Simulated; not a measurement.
# BH3Br (doublet): one geometry, many settings at distance B1–H4 along a hydrogen transfer = 1.399 Å

What do other methods and options give for BH3Br (doublet) at this geometry, and how long do they take?

Computed with an electronic-structure code, Gaussian basis. Level: the settings change from run to run.

16 further runs of the same task are left out: 9 for a known fault of the program, 1 for a mislabelled method, 6 that didn't finish.

## Step 1: The system

The geometry derives from fragments relaxed apart (PBE0/def2-TZVP) and kept rigid, so it is no stationary point. A hydrogen atom is moved between rigid fragments. No spin-orbit coupling is included. The filled d shell of Br may be among the frozen orbitals whatever the setting's name suggests; the logs give the count.

5 atoms, charge 0, spin multiplicity 2.

Atoms are counted from 1 here; the program's logs count them from 0.

Bond lengths: B1–H2 1.193 Å, B1–H3 1.193 Å, B1–H4 1.399 Å, H4–Br5 1.685 Å. Angles: H2–B1–H3 120.0°, H2–B1–H4 120.0°, H3–B1–H4 120.0°, B1–H4–Br5 180.0°.

## Step 2: MP2 on UHF/cc-pVDZ

in.yaml reads:

```yaml
crystal:
  periodic: [false, false, false]
  atoms:
    - {symbol: B, position_ang: [-2.631046, 0.000000, 0.000000]}
    - {symbol: H, position_ang: [-3.227779, 1.033571, 0.000000]}
    - {symbol: H, position_ang: [-3.227779, -1.033571, 0.000000]}
    - {symbol: H, position_ang: [-1.232046, 0.000000, 0.000000]}
    - {symbol: Br, position_ang: [0.452954, 0.000000, 0.000000]}
basis:
  gaussian: {orbitals: cc-pVDZ}
magnetization: {spin_polarized: true, initial_magnetization: 1}
correlation: {method: mp2, electrons: valence}
scf: {lower_state_search: light}
```

On the command line:

```sh
$ dft run in.yaml --threads 1 --pin off --events-out ev --progress --plain --max-ram 2393MiB
```

The log of the run:

```text
Functional definition: HF
  name "HF"
  cite "Fock, Z. Phys. 61, 126 (1930) doi:10.1007/BF01340294"
  parent pbe
  exchange = exact_x
  correlation = 0
576 factors; integrals over basis functions are off by at most 1.8e-3 eV
mean field evaluation 1: about -70713.6633 eV, gradient 1.0e1 eV
mean field evaluation 2: about -70713.6789 eV, gradient 1.0e1 eV
mean field evaluation 4: about -70714.8851 eV, gradient 1.7e0 eV
mean field evaluation 8: about -70714.9564 eV, gradient 1.2e-1 eV
mean field evaluation 16: about -70701.3205 eV, gradient 1.8e1 eV
mean field evaluation 32: about -70714.9532 eV, gradient 5.7e-1 eV
mean field evaluation 64: about -70710.4871 eV, gradient 1.5e0 eV
mean field evaluation 96: about -70714.4774 eV, gradient 5.1e0 eV
mean field -70714.95682971 eV, -2598.7267311725 hartree, gradient 9.7e-6 eV, S^2 0.777716; 8 other end points of the search recorded, 0 dependent functions left out
10 core orbitals not correlated: weight in the atoms' cores, before any rotation towards them, 1.000 or more for the frozen orbitals, at most 0.000 for the correlated occupied ones
reference -70714.95682971 eV, -2598.7267311725 hartree; 12, 11 occupied and 34, 35 virtual orbitals, 576 factors
second order -5.80417048 eV of doubles, -0.00000000 eV of singles
Total energy: -70720.76100019 eV, -2598.9400305036 hartree
```

Wall time 2.5 s (1 thread of Arm Neoverse V2, shared host).

From the report: ⟨S²⟩ of the determinant 0.778 (pure doublet: 0.75).

## Step 3: CASSCF(7,5)/STO-3G

Edit in.yaml of step 2 so:

```diff
@@ -9,5 +9,6 @@
 basis:
-  gaussian: {orbitals: cc-pVDZ}
-magnetization: {spin_polarized: true, initial_magnetization: 1}
-correlation: {method: mp2, electrons: valence}
-scf: {lower_state_search: light}
+  gaussian: {orbitals: STO-3G}
+magnetization: {spin_polarized: false, initial_magnetization: 1}
+correlation: {active_space: {window: {electrons: 7, orbitals: 5}, states: [{multiplicity: 2, weights: [1, 0.5, 1, 1]}]}}
+scf: {lower_state_search: off}
+output: {forces: true}
```

The command is unchanged.

The log of the run, cut to the lines that bear on the results:

```text
Functional definition: HF
  name "HF"
  cite "Fock, Z. Phys. 61, 126 (1930) doi:10.1007/BF01340294"
  parent pbe
[...]
323 factors; integrals over basis functions are off by at most 7.4e-8 eV
[...]
mean field -69951.03295353 eV, -2570.6530465291 hartree, gradient 3.5e-6 eV, S^2 0.750000; 0 other end points of the search recorded, 0 dependent functions left out
reference -69951.03295353 eV, -2570.6530465291 hartree; 22, 21 occupied and 4, 5 virtual orbitals, 323 factors
state -69950.98689377 eV, -2570.6513538642 hartree
state -69949.62084794 eV, -2570.6011526059 hartree
state -69949.60354108 eV, -2570.6005165903 hartree
state -69947.81997355 eV, -2570.5349716929 hartree
[...]
Total energy: -69949.49166639 eV, -2570.5964052715 hartree
Atom 0 at    -2.631046     0.000000     0.000000 Å, force     0.527856     0.000000     0.000000 eV/Å
Atom 1 at    -3.227779     1.033571     0.000000 Å, force     0.977851    -0.805010    -0.000000 eV/Å
Atom 2 at    -3.227779    -1.033571     0.000000 Å, force     0.977851     0.805010    -0.000000 eV/Å
Atom 3 at    -1.232046     0.000000     0.000000 Å, force    -5.019525    -0.000000    -0.000000 eV/Å
Atom 4 at     0.452954     0.000000     0.000000 Å, force     2.535967    -0.000000     0.000000 eV/Å
Dipole moment:     0.303544    -0.000000    -0.000000 e Å
Checks for a lower state left out: stability, starts, cluster_reference, orbital_swaps, neighbouring_geometries, increment
```

Wall time 0.39 s (1 thread of Arm Neoverse V2, shared host).

From the report: 50 determinants; active occupations (of the averaged states) 1.96, 1.86, 1.71, 1.18, 0.29.

## Step 4: BCCD on UHF/6-31G*

in.yaml reads:

```yaml
crystal:
  periodic: [false, false, false]
  atoms:
    - {symbol: B, position_ang: [-2.631046, 0.000000, 0.000000]}
    - {symbol: H, position_ang: [-3.227779, 1.033571, 0.000000]}
    - {symbol: H, position_ang: [-3.227779, -1.033571, 0.000000]}
    - {symbol: H, position_ang: [-1.232046, 0.000000, 0.000000]}
    - {symbol: Br, position_ang: [0.452954, 0.000000, 0.000000]}
basis:
  gaussian: {orbitals: "6-31G*"}
magnetization: {spin_polarized: true, initial_magnetization: 1}
correlation: {method: bccd, electrons: outside_noble_gas}
scf: {omitted_lower_state_checks: [cluster_reference]}
output: {forces: true}
```

The command is unchanged.

The log of the run, cut to the lines that bear on the results:

```text
Functional definition: HF
  name "HF"
  cite "Fock, Z. Phys. 61, 126 (1930) doi:10.1007/BF01340294"
  parent pbe
[...]
566 factors; integrals over basis functions are off by at most 9.8e-4 eV
[...]
mean field -70707.21057350 eV, -2598.4420615074 hartree, gradient 2.9e-6 eV, S^2 0.777051; 9 other end points of the search recorded, 0 dependent functions left out
15 core orbitals not correlated: weight in the atoms' cores, before any rotation towards them, 1.000 or more for the frozen orbitals, at most 0.000 for the correlated occupied ones
reference -70707.21057350 eV, -2598.4420615074 hartree; 7, 6 occupied and 34, 35 virtual orbitals, 566 factors
second order -4.90057730 eV of doubles, -0.00000000 eV of singles
cycle   1  -5.54597281 eV  change   -6.5e-1 eV  update   5.9e-2
[...]
cycle  13  -5.76818031 eV  change   -8.6e-7 eV  update   1.0e-6
[...]
Total energy: -70712.97875381 eV, -2598.6540382239 hartree
Atom 0 at    -2.631046     0.000000     0.000000 Å, force     0.333578     0.000000     0.000000 eV/Å
Atom 1 at    -3.227779     1.033571     0.000000 Å, force     0.331088     0.161710    -0.000000 eV/Å
Atom 2 at    -3.227779    -1.033571     0.000000 Å, force     0.331088    -0.161710    -0.000000 eV/Å
Atom 3 at    -1.232046     0.000000     0.000000 Å, force    -2.184651     0.000000     0.000000 eV/Å
Atom 4 at     0.452954     0.000000     0.000000 Å, force     1.188897     0.000000    -0.000000 eV/Å
Dipole moment:    -0.526814    -0.000000    -0.000000 e Å
Checks for a lower state left out: cluster_reference
```

Wall time 6.5 s (1 thread of Arm Neoverse V2, shared host).

From the report: ⟨S²⟩ of the determinant 0.777 (pure doublet: 0.75); correlation -5.7682 eV; largest double amplitude 0.05.

## Step 5: MP2 on ROHF/cc-pVDZ

Edit in.yaml of step 4 so:

```diff
@@ -9,6 +9,5 @@
 basis:
-  gaussian: {orbitals: "6-31G*"}
-magnetization: {spin_polarized: true, initial_magnetization: 1}
-correlation: {method: bccd, electrons: outside_noble_gas}
-scf: {omitted_lower_state_checks: [cluster_reference]}
+  gaussian: {orbitals: cc-pVDZ}
+magnetization: {spin_polarized: false, initial_magnetization: 1}
+correlation: {method: mp2, electrons: outside_noble_gas}
 output: {forces: true}
```

Same command.

The log of the run, cut to the lines that bear on the results:

```text
Functional definition: HF
  name "HF"
  cite "Fock, Z. Phys. 61, 126 (1930) doi:10.1007/BF01340294"
  parent pbe
[...]
576 factors; integrals over basis functions are off by at most 1.8e-3 eV
[...]
mean field -70714.73963089 eV, -2598.7187492632 hartree, gradient 9.4e-6 eV, S^2 0.750000; 0 other end points of the search recorded, 0 dependent functions left out
[...]
15 core orbitals not correlated: weight in the atoms' cores, before any rotation towards them, 1.000 or more for the frozen orbitals, at most 0.000 for the correlated occupied ones
reference -70714.73963089 eV, -2598.7187492632 hartree; 7, 6 occupied and 34, 35 virtual orbitals, 576 factors
second order -5.60529365 eV of doubles, -0.11295394 eV of singles
[...]
Total energy: -70720.45787848 eV, -2598.9288909860 hartree
Atom 0 at    -2.631046     0.000000     0.000000 Å, force     0.264019    -0.000000     0.000000 eV/Å
Atom 1 at    -3.227779     1.033571     0.000000 Å, force     0.241299     0.354687    -0.000000 eV/Å
Atom 2 at    -3.227779    -1.033571     0.000000 Å, force     0.241299    -0.354687    -0.000000 eV/Å
Atom 3 at    -1.232046     0.000000     0.000000 Å, force    -1.223937     0.000000     0.000000 eV/Å
Atom 4 at     0.452954     0.000000     0.000000 Å, force     0.477320    -0.000000    -0.000000 eV/Å
Dipole moment:    -0.514660     0.000000    -0.000000 e Å
```

It took 1.9 s on 1 thread of Arm Neoverse V2, shared host.

## Step 6: CASSCF(1,3)/cc-pVDZ

Edit in.yaml of step 5 so:

```diff
@@ -11,3 +11,4 @@
 magnetization: {spin_polarized: false, initial_magnetization: 1}
-correlation: {method: mp2, electrons: outside_noble_gas}
+hamiltonian: {pseudopotentials: {relativity: scalar}}
+correlation: {active_space: {window: {electrons: 1, orbitals: 3}, states: [{multiplicity: 2, weights: [0.5, 0.5]}]}}
 output: {forces: true}
```

Same command.

The log of the run, cut to the lines that bear on the results:

```text
Functional definition: HF
  name "HF"
  cite "Fock, Z. Phys. 61, 126 (1930) doi:10.1007/BF01340294"
  parent pbe
[...]
1051 factors; integrals over basis functions are off by at most 2.2e-7 eV
[...]
mean field -71385.87502122 eV, -2623.3825199460 hartree, gradient 6.6e-6 eV, S^2 0.750000; 0 other end points of the search recorded, 0 dependent functions left out
reference -71385.87502122 eV, -2623.3825199460 hartree; 22, 21 occupied and 34, 35 virtual orbitals, 1051 factors
state -71385.58123188 eV, -2623.3717233867 hartree
state -71382.67119123 eV, -2623.2647813652 hartree
[...]
Total energy: -71384.12621155 eV, -2623.3182523759 hartree
Relativity: scalar
Atom 0 at    -2.631046     0.000000     0.000000 Å, force    -2.671856     0.000000     0.000000 eV/Å
Atom 1 at    -3.227779     1.033571     0.000000 Å, force     0.993531     0.498059    -0.000000 eV/Å
Atom 2 at    -3.227779    -1.033571     0.000000 Å, force     0.993531    -0.498059    -0.000000 eV/Å
Atom 3 at    -1.232046     0.000000     0.000000 Å, force     2.652049     0.000000    -0.000000 eV/Å
Atom 4 at     0.452954     0.000000     0.000000 Å, force    -1.967255    -0.000000    -0.000000 eV/Å
Dipole moment:    -0.052029    -0.000000    -0.000000 e Å
```

Run time: 2.6 s. Hardware: 1 thread of Arm Neoverse V2, shared host.

From the report: 3 determinants; active occupations (of the averaged states) 0.50, 0.50, 0.00.

## Step 7: HF/cc-pVDZ

in.yaml reads:

```yaml
crystal:
  periodic: [false, false, false]
  atoms:
    - {symbol: B, position_ang: [-2.631046, 0.000000, 0.000000]}
    - {symbol: H, position_ang: [-3.227779, 1.033571, 0.000000]}
    - {symbol: H, position_ang: [-3.227779, -1.033571, 0.000000]}
    - {symbol: H, position_ang: [-1.232046, 0.000000, 0.000000]}
    - {symbol: Br, position_ang: [0.452954, 0.000000, 0.000000]}
basis:
  gaussian: {orbitals: cc-pVDZ}
magnetization: {spin_polarized: true, initial_magnetization: 1}
hamiltonian: {xc: hf}
output: {forces: true, orbitals: {seedname: orbitals}}
```

Launched as before.

The log of the run, cut to the lines that bear on the results:

```text
Functional definition: HF
  name "HF"
  cite "Fock, Z. Phys. 61, 126 (1930) doi:10.1007/BF01340294"
  parent pbe
[...]
576 factors; integrals over basis functions are off by at most 1.8e-3 eV
[...]
mean field -70714.95682971 eV, -2598.7267311725 hartree, gradient 1.4e-5 eV, S^2 0.777716; 0 other end points of the search recorded, 0 dependent functions left out
[...]
reference -70714.95682971 eV, -2598.7267311725 hartree; 22, 21 occupied and 34, 35 virtual orbitals, 576 factors
Total energy: -70714.95682971 eV, -2598.7267311725 hartree
Atom 0 at    -2.631046     0.000000     0.000000 Å, force     0.240252    -0.000000    -0.000000 eV/Å
Atom 1 at    -3.227779     1.033571     0.000000 Å, force     0.326525     0.169887    -0.000000 eV/Å
Atom 2 at    -3.227779    -1.033571     0.000000 Å, force     0.326525    -0.169887    -0.000000 eV/Å
Atom 3 at    -1.232046     0.000000     0.000000 Å, force    -2.116779     0.000000     0.000000 eV/Å
Atom 4 at     0.452954     0.000000     0.000000 Å, force     1.223478    -0.000000    -0.000000 eV/Å
Dipole moment:    -0.494894    -0.000000    -0.000000 e Å
```

Run time: 0.96 s. Hardware: 1 thread of Arm Neoverse V2, shared host.

From the report: ⟨S²⟩ of the determinant 0.778 (pure doublet: 0.75).

## Step 8: CCSD(T)/STO-3G

Edit in.yaml of step 7 so:

```diff
@@ -9,5 +9,7 @@
 basis:
-  gaussian: {orbitals: cc-pVDZ}
-magnetization: {spin_polarized: true, initial_magnetization: 1}
-hamiltonian: {xc: hf}
-output: {forces: true, orbitals: {seedname: orbitals}}
+  gaussian: {orbitals: STO-3G, fitting: {mean_field: def2-universal-jkfit}}
+magnetization: {spin_polarized: false, initial_magnetization: 1}
+hamiltonian: {xc: {name: r2SCAN}}
+correlation: {method: ccsd_t, electrons: all}
+scf: {lower_state_search: full}
+output: {forces: true}
```

Same command.

The log of the run, cut to the lines that bear on the results:

```text
Functional definition: r2SCAN
  name "r2SCAN"
  cite "Furness, Kaplan, Ning, Perdew & Sun, J. Phys. Chem. Lett. 11, 8208 (2020) doi:10.1021/acs.jpclett.0c02405"
  cite "Furness, Kaplan, Ning, Perdew & Sun, J. Phys. Chem. Lett. 11, 9248 (2020) doi:10.1021/acs.jpclett.0c03077"
  parent r2scan
[...]
395 factors; integrals over basis functions are off by at most 1.8e-2 eV
[...]
mean field -69995.26758974 eV, -2572.2786394264 hartree, gradient 1.6e-6 eV, S^2 0.750000; 10 other end points of the search recorded, 0 dependent functions left out
[...]
reference -69950.87223698 eV, -2570.6471403049 hartree; 22, 21 occupied and 4, 5 virtual orbitals, 395 factors
second order -1.19619224 eV of doubles, -0.17530264 eV of singles
cycle   1  -1.72518177 eV  change   -3.5e-1 eV  update   5.3e-2
[...]
cycle  14  -1.93179539 eV  change   -3.5e-8 eV  update   3.9e-7
perturbative correction -0.01278608 eV, -0.0004698798 hartree
[...]
Total energy: -69952.81681845 eV, -2570.7186023557 hartree
Atom 0 at    -2.631046     0.000000     0.000000 Å, force     1.107645     0.000000     0.000000 eV/Å
Atom 1 at    -3.227779     1.033571     0.000000 Å, force     0.263325    -0.108032     0.000000 eV/Å
Atom 2 at    -3.227779    -1.033571     0.000000 Å, force     0.263325     0.108032     0.000000 eV/Å
Atom 3 at    -1.232046     0.000000     0.000000 Å, force    -3.315028    -0.000000    -0.000000 eV/Å
Atom 4 at     0.452954     0.000000     0.000000 Å, force     1.680733     0.000000    -0.000000 eV/Å
Dipole moment:    -0.262182     0.000000     0.000000 e Å
```

Run time: 10 s. Hardware: 1 thread of Arm Neoverse V2, shared host.

From the report: correlation -1.9446 eV; T1 0.013; largest double amplitude 0.08. The orbitals are Kohn-Sham ones, so correlation energy and T1 don't compare with those on Hartree-Fock orbitals.

## Step 9: CCSD on UHF/cc-pVDZ

in.yaml reads:

```yaml
crystal:
  periodic: [false, false, false]
  atoms:
    - {symbol: B, position_ang: [-2.631046, 0.000000, 0.000000]}
    - {symbol: H, position_ang: [-3.227779, 1.033571, 0.000000]}
    - {symbol: H, position_ang: [-3.227779, -1.033571, 0.000000]}
    - {symbol: H, position_ang: [-1.232046, 0.000000, 0.000000]}
    - {symbol: Br, position_ang: [0.452954, 0.000000, 0.000000]}
basis:
  gaussian: {orbitals: cc-pVDZ}
magnetization: {spin_polarized: true, initial_magnetization: 1}
correlation: {method: ccsd, electrons: valence, diis_vectors: 2}
accuracy: high
output: {forces: true}
```

The command is unchanged.

The log of the run, cut to the lines that bear on the results:

```text
Functional definition: HF
  name "HF"
  cite "Fock, Z. Phys. 61, 126 (1930) doi:10.1007/BF01340294"
  parent pbe
[...]
1129 factors; integrals over basis functions are off by at most 4.8e-9 eV
[...]
mean field -70714.95685401 eV, -2598.7267320656 hartree, gradient 1.1e-8 eV, S^2 0.777716; 11 other end points of the search recorded, 0 dependent functions left out
determinant -70714.95685401 eV, -2598.7267320656 hartree, with singles and doubles -70721.70742300 eV, -2598.9748109002 hartree
determinant -70713.16094066 eV, -2598.6607334672 hartree, with singles and doubles -70719.89207666 eV, -2598.9080981526 hartree
determinant -70713.13369269 eV, -2598.6597321228 hartree, with singles and doubles -70719.86476832 eV, -2598.9070945896 hartree
determinant -70711.82739183 eV, -2598.6117264518 hartree, with singles and doubles -70719.03060775 eV, -2598.8764397543 hartree
[...]
reference -70714.95685401 eV, -2598.7267320656 hartree; 12, 11 occupied and 34, 35 virtual orbitals, 1129 factors
second order -5.80418232 eV of doubles, -0.00000000 eV of singles
cycle   1  -6.75051120 eV  change    5.8e-5 eV  update   5.2e-4
[...]
cycle  20  -6.75057495 eV  change   -1.6e-9 eV  update  9.2e-10
[...]
Total energy: -70721.70742896 eV, -2598.9748111193 hartree
Atom 0 at    -2.631046     0.000000     0.000000 Å, force     0.541249    -0.000000    -0.000000 eV/Å
Atom 1 at    -3.227779     1.033571     0.000000 Å, force     0.167355     0.410522     0.000000 eV/Å
Atom 2 at    -3.227779    -1.033571     0.000000 Å, force     0.167355    -0.410522     0.000000 eV/Å
Atom 3 at    -1.232046     0.000000     0.000000 Å, force    -1.693278    -0.000000    -0.000000 eV/Å
Atom 4 at     0.452954     0.000000     0.000000 Å, force     0.817318     0.000000     0.000000 eV/Å
Dipole moment:    -0.460414     0.000000     0.000000 e Å
```

It took 33 s on 1 thread of Arm Neoverse V2, shared host; peak memory 0.34 GiB.

From the report: ⟨S²⟩ of the determinant 0.778 (pure doublet: 0.75); correlation -6.7506 eV; T1 0.009; largest double amplitude 0.05.

## Step 10: All runs side by side

Where basis and cores are those of an earlier UCCSDT(Q)/cc-pVDZ run (-70721.5299 eV), and the state is the same kind, the miss against it is given.

```
                                                       level         correlated  functions  energy (eV)  from UCCSDT(Q) (meV)    time
                                          MP2 on UHF/cc-pVDZ            valence         56  -70720.7610                         2.5 s
                 CASSCF(7,5)/STO-3G (mean of several states)                            26  -69949.4917                        0.39 s
                                          BCCD on UHF/6-31G*  outside noble gas         56  -70712.9788                         6.5 s
                                         MP2 on ROHF/cc-pVDZ  outside noble gas         56  -70720.4579                1072.0   1.9 s
CASSCF(1,3)/cc-pVDZ (mean of several states, relativity set)                            56  -71384.1262                         2.6 s
                                                  HF/cc-pVDZ                            56  -70714.9568                6573.0  0.96 s
                         CCSD(T)/STO-3G (on r2SCAN orbitals)                all         26  -69952.8168                          10 s
                                         CCSD on UHF/cc-pVDZ            valence         56  -70721.7074                          33 s
```

## Step 11: Summary of results

| quantity | value |
| --- | --- |
| runs | 8 |
| quickest | CASSCF(7,5)/STO-3G (mean of several states), 0.39 s |
| slowest | CCSD on UHF/cc-pVDZ, 33 s |

What this shows: Total energies in different bases, with other cores or another treatment of relativity can't be set against each other. CCSD on UHF/cc-pVDZ took 85 times as long as CASSCF(7,5)/STO-3G (mean of several states); the jobs differ in more than the method. Hartree-Fock, CASSCF and CASCI lack dynamic correlation by design.
